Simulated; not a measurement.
**CH5NOSi: one molecule under many settings**

How do the results and run time of CH5NOSi respond when the settings are drawn wide?

The runs use an electronic-structure code, Gaussian basis; the settings change from run to run.

## Step 1: The geometry

The structure was relaxed beforehand with PBE0-D4 in a triple-zeta def2 set.

SMILES `N=C(O)[SiH3]`, 9 atoms, charge 0, spin multiplicity 1.

Atoms are counted from 1 here; the program's logs count them from 0.

Bond lengths: N1–C2 1.265 Å, N1–H5 1.015 Å, C2–O3 1.347 Å, C2–Si4 1.901 Å, O3–H6 0.970 Å, Si4–H7 1.484 Å, Si4–H8 1.483 Å, Si4–H9 1.483 Å. Angles: C2–N1–H5 111.9°, N1–C2–O3 119.5°, N1–C2–Si4 127.8°, O3–C2–Si4 112.8°, C2–O3–H6 106.7°, C2–Si4–H7 106.7°, C2–Si4–H8 109.8°, C2–Si4–H9 109.9°, H7–Si4–H8 110.3°, H7–Si4–H9 110.3°, H8–Si4–H9 109.8°.

## Step 2: B97M-V/pcseg-2

This run has multiplicity 3, coordinates scaled by 1.05, the search for lower states set to off.

File in.yaml:

```yaml
crystal:
  periodic: [false, false, false]
  atoms:
    - {symbol: N, position_ang: [0.578765, 1.277233, -1.139707]}
    - {symbol: C, position_ang: [0.480116, 0.513613, -0.057437]}
    - {symbol: O, position_ang: [1.350201, 0.738428, 1.034294]}
    - {symbol: Si, position_ang: [-0.790125, -0.992239, 0.264367]}
    - {symbol: H, position_ang: [-0.131940, 1.003895, -1.885383]}
    - {symbol: H, position_ang: [1.952599, 1.517395, 0.772160]}
    - {symbol: H, position_ang: [-1.682314, -1.105399, -1.008233]}
    - {symbol: H, position_ang: [0.002770, -2.314201, 0.487311]}
    - {symbol: H, position_ang: [-1.667146, -0.687235, 1.514777]}
basis:
  gaussian: {orbitals: pcseg-2}
magnetization: {spin_polarized: true, initial_magnetization: 2}
hamiltonian: {xc: {name: B97M-V}}
scf: {lower_state_search: off}
```

The run is started by

```bash
$ dft run in.yaml --threads 2 --pin off --events-out ev --progress --plain --max-ram 4352MiB
```

Standard output (excerpt; [...] marks lines left out):

```text
Functional definition: B97M-V
  name "B97M-V"
  cite "Mardirossian & Head-Gordon, J. Chem. Phys. 142, 074111 (2015) doi:10.1063/1.4907719"
  cite "Becke, J. Chem. Phys. 107, 8554 (1997) doi:10.1063/1.475007"
  cite "Vydrov & Van Voorhis, J. Chem. Phys. 133, 244103 (2010) doi:10.1063/1.3521275"
  # Of w^i u^j: cxij and so on, Table III.
[...]
  gx(w, u) = cx00 + cx01*u + cx02*u^2 + (cx10 + cx11*u)*w
  gss(w, u) = css00 + css02*u^2 + css10*w + (css32*w^3 + css42*w^4)*u^2
  gos(w, u) = cos00 + cos01*u + cos03*u^3 + cos10*w + cos32*w^3*u^2
[...]
      + integral(e_c_pw_mod_opposite_spin*gos(b97_w_opposite, b97_u_opposite)) + vv10(b, c)
[...]
984 factors; their error is unknown
[...]
mean field -12526.89415827 eV, -460.3548692827 hartree, gradient 2.7e-6 eV, S^2 2.010792; 0 other end points of the search recorded, 0 dependent functions left out
reference -12526.89423419 eV, -460.3548720725 hartree; 21, 19 occupied and 173, 175 virtual orbitals, 984 factors
Total energy: -12526.89423419 eV, -460.3548720725 hartree
Checks for a lower state left out: stability, starts, cluster_reference, orbital_swaps, neighbouring_geometries, increment
```

It took 6.5 s on 2 threads of Intel Xeon 6975P-C, shared host; peak memory 0.4 GiB.

⟨S²⟩ 2.011.

## Step 3: wB97/def2-mTZVPP

Set apart from the defaults: atoms shaken by 0.08 Å, a point charge of 0.50 e beside it, the search for lower states set to full.

File in.yaml:

```yaml
crystal:
  periodic: [false, false, false]
  atoms:
    - {symbol: N, position_ang: [0.635101, 1.073008, -1.132485]}
    - {symbol: C, position_ang: [0.520335, 0.475594, -0.102010]}
    - {symbol: O, position_ang: [1.161617, 0.562037, 0.931188]}
    - {symbol: Si, position_ang: [-0.716117, -0.861338, 0.226797]}
    - {symbol: H, position_ang: [-0.181484, 0.880298, -1.746308]}
    - {symbol: H, position_ang: [1.922895, 1.340294, 0.797152]}
    - {symbol: H, position_ang: [-1.778894, -0.937525, -1.088947]}
    - {symbol: H, position_ang: [0.093498, -2.132249, 0.313715]}
    - {symbol: H, position_ang: [-1.701411, -0.635627, 1.456807]}
basis:
  gaussian: {orbitals: def2-mTZVPP, point_charges: [{charge: 0.50, position_ang: [5.158, -0.650, 0.882]}]}
hamiltonian: {xc: {name: wB97}}
scf: {lower_state_search: full}
output: {forces: true}
```

The command is unchanged.

Standard output (excerpt; [...] marks lines left out):

```text
Functional definition: wB97
  name "wB97"
  cite "Chai & Head-Gordon, J. Chem. Phys. 128, 084106 (2008) doi:10.1063/1.2834918"
  cite "Becke, J. Chem. Phys. 107, 8554 (1997) doi:10.1063/1.475007"
[...]
  # The coefficients of nought are those of the uniform gas.
[...]
      + integral(e_c_pw_opposite_spin*poly(b97_u_opposite, 1, cos1, cos2, cos3, cos4))
1023 factors; their error is unknown
422 factors; integrals over basis functions are off by at most 1.6e-5 eV
[...]
mean field -12531.60601487 eV, -460.5280268188 hartree, gradient 3.8e-5 eV, S^2 0.000000; 0 other end points of the search recorded, 0 dependent functions left out
[...]
reference -12531.60600524 eV, -460.5280264650 hartree; 20, 20 occupied and 99, 99 virtual orbitals, 1023 factors
Total energy: -12531.60600524 eV, -460.5280264650 hartree
Atom 0 at     0.635101     1.073008    -1.132485 Å, force     0.180862     3.581335    -5.663722 eV/Å
Atom 1 at     0.520335     0.475594    -0.102010 Å, force    -6.024246    -4.029437    -1.133404 eV/Å
Atom 2 at     1.161617     0.562037     0.931188 Å, force     8.416534     4.161410     6.154379 eV/Å
Atom 3 at    -0.716117    -0.861338     0.226797 Å, force    -3.881353    -1.563126    -0.978506 eV/Å
Atom 4 at    -0.181484     0.880298    -1.746308 Å, force     1.212419     0.159175     0.236211 eV/Å
Atom 5 at     1.922895     1.340294     0.797152 Å, force    -2.555956    -2.484650     0.529961 eV/Å
Atom 6 at    -1.778894    -0.937525    -1.088947 Å, force     1.719983     0.062893     1.850756 eV/Å
Atom 7 at     0.093498    -2.132249     0.313715 Å, force    -0.428977     0.366656     0.128154 eV/Å
Atom 8 at    -1.701411    -0.635627     1.456807 Å, force     1.354756    -0.225341    -1.111068 eV/Å
Dipole moment:    -0.075403    -0.010321     0.162063 e Å
```

Wall time 2.6 s (2 threads of Intel Xeon 6975P-C, shared host); peak memory 0.4 GiB.

Largest force 11.226 eV/Å, dipole 0.86 D.

## Step 4: B3LYP/def2-TZVPD

This run has charge -1, multiplicity 2, atoms shaken by 0.03 Å, D3(BJ) with three-body dispersion.

File in.yaml:

```yaml
crystal:
  periodic: [false, false, false]
  atoms:
    - {symbol: N, position_ang: [0.564883, 1.211310, -1.081146]}
    - {symbol: C, position_ang: [0.439690, 0.454987, -0.098296]}
    - {symbol: O, position_ang: [1.299217, 0.700630, 0.989027]}
    - {symbol: Si, position_ang: [-0.807294, -0.941063, 0.205414]}
    - {symbol: H, position_ang: [-0.116818, 0.926343, -1.793870]}
    - {symbol: H, position_ang: [1.898431, 1.466283, 0.708749]}
    - {symbol: H, position_ang: [-1.533475, -1.049712, -0.933857]}
    - {symbol: H, position_ang: [-0.001859, -2.212627, 0.455069]}
    - {symbol: H, position_ang: [-1.599407, -0.618937, 1.446892]}
basis:
  gaussian: {orbitals: def2-TZVPD}
total_charge: -1
magnetization: {spin_polarized: true, initial_magnetization: 1}
hamiltonian: {xc: {name: B3LYP}, dispersion: d3bjatm}
output: {forces: true}
```

The command is unchanged.

Standard output (excerpt; [...] marks lines left out):

```text
Functional definition: B3LYP
  name "B3LYP"
  cite "Stephens, Devlin, Chabalowski & Frisch, J. Phys. Chem. 98, 11623 (1994) doi:10.1021/j100096a001"
  cite "Becke, Phys. Rev. A 38, 3098 (1988) doi:10.1103/PhysRevA.38.3098"
  cite "Lee, Yang & Parr, Phys. Rev. B 37, 785 (1988) doi:10.1103/PhysRevB.37.785"
  cite "Vosko, Wilk & Nusair, Can. J. Phys. 58, 1200 (1980) doi:10.1139/p80-159"
[...]
1081 factors; their error is unknown
[...]
a density is far from that of the atoms, so the factors are made again for it
1416 factors; integrals over basis functions are off by at most 8.7e-4 eV
mean field -12534.35781602 eV, -460.6291536460 hartree, gradient 2.5e-7 eV, S^2 0.750227; 0 other end points of the search recorded, 0 dependent functions left out
[...]
reference -12534.35804317 eV, -460.6291619933 hartree; 21, 20 occupied and 181, 182 virtual orbitals, 1416 factors
Total energy: -12534.65481853 eV, -460.6400682869 hartree
Atom 0 at     0.564883     1.211310    -1.081146 Å, force    -0.517011     0.550548    -1.828481 eV/Å
Atom 1 at     0.439690     0.454987    -0.098296 Å, force     1.426917    -0.086822     2.472238 eV/Å
Atom 2 at     1.299217     0.700630     0.989027 Å, force    -0.227070     0.287023    -1.041268 eV/Å
Atom 3 at    -0.807294    -0.941063     0.205414 Å, force     2.156096    -0.326214     2.843185 eV/Å
Atom 4 at    -0.116818     0.926343    -1.793870 Å, force     0.128623     0.287063    -0.146642 eV/Å
Atom 5 at     1.898431     1.466283     0.708749 Å, force    -0.791498    -0.931445     0.420303 eV/Å
Atom 6 at    -1.533475    -1.049712    -0.933857 Å, force    -1.742117    -0.245366    -2.385517 eV/Å
Atom 7 at    -0.001859    -2.212627     0.455069 Å, force    -0.439705     0.533346    -0.083045 eV/Å
Atom 8 at    -1.599407    -0.618937     1.446892 Å, force     0.005763    -0.068133    -0.250773 eV/Å
Dipole moment:     0.052331     0.157832    -0.263466 e Å
```

Run time: 25 s. Hardware: 2 threads of Intel Xeon 6975P-C, shared host; peak memory 0.76 GiB.

Largest force 3.583 eV/Å, ⟨S²⟩ 0.750.

## Step 5: PBE0/cc-pVTZ

File in.yaml:

```yaml
crystal:
  periodic: [false, false, false]
  atoms:
    - {symbol: N, position_ang: [0.551205, 1.216412, -1.085435]}
    - {symbol: C, position_ang: [0.457253, 0.489156, -0.054702]}
    - {symbol: O, position_ang: [1.285905, 0.703265, 0.985042]}
    - {symbol: Si, position_ang: [-0.752500, -0.944990, 0.251778]}
    - {symbol: H, position_ang: [-0.125657, 0.956090, -1.795603]}
    - {symbol: H, position_ang: [1.859618, 1.445138, 0.735391]}
    - {symbol: H, position_ang: [-1.602204, -1.052761, -0.960222]}
    - {symbol: H, position_ang: [0.002638, -2.204001, 0.464106]}
    - {symbol: H, position_ang: [-1.587758, -0.654510, 1.442645]}
basis:
  gaussian: {orbitals: cc-pVTZ}
hamiltonian: {xc: {name: PBE0}}
output: {forces: true}
```

The command is unchanged.

Standard output (excerpt; [...] marks lines left out):

```text
Functional definition: PBE0
  name "PBE0"
  cite "Adamo & Barone, J. Chem. Phys. 110, 6158 (1999) doi:10.1063/1.478522"
  cite "Perdew, Burke & Ernzerhof, Phys. Rev. Lett. 77, 3865 (1996) doi:10.1103/PhysRevLett.77.3865"
  parent pbe
[...]
1102 factors; their error is unknown
[...]
mean field -12526.09344781 eV, -460.3254437159 hartree, gradient 6.3e-5 eV, S^2 0.000000; 0 other end points of the search recorded, 0 dependent functions left out
[...]
reference -12526.09347682 eV, -460.3254447822 hartree; 20, 20 occupied and 174, 174 virtual orbitals, 1102 factors
Total energy: -12526.09347682 eV, -460.3254447822 hartree
Atom 0 at     0.551205     1.216412    -1.085435 Å, force    -0.002542     0.026914    -0.044379 eV/Å
Atom 1 at     0.457253     0.489156    -0.054702 Å, force     0.039660     0.055437    -0.036810 eV/Å
Atom 2 at     1.285905     0.703265     0.985042 Å, force     0.066794     0.050844     0.032354 eV/Å
Atom 3 at    -0.752500    -0.944990     0.251778 Å, force    -0.013878    -0.011882    -0.000081 eV/Å
Atom 4 at    -0.125657     0.956090    -1.795603 Å, force     0.014146    -0.005324     0.034534 eV/Å
Atom 5 at     1.859618     1.445138     0.735391 Å, force    -0.060049    -0.061823    -0.000470 eV/Å
Atom 6 at    -1.602204    -1.052761    -0.960222 Å, force    -0.033106    -0.010808    -0.037107 eV/Å
Atom 7 at     0.002638    -2.204001     0.464106 Å, force     0.021010    -0.046347     0.010401 eV/Å
Atom 8 at    -1.587758    -0.654510     1.442645 Å, force    -0.032034     0.002989     0.041557 eV/Å
Dipole moment:    -0.130462    -0.127351    -0.011210 e Å
```

Wall time 2.1 s (2 threads of Intel Xeon 6975P-C, shared host); peak memory 0.42 GiB.

Largest force 0.090 eV/Å, dipole 0.88 D.

[end of part 1 of 2]
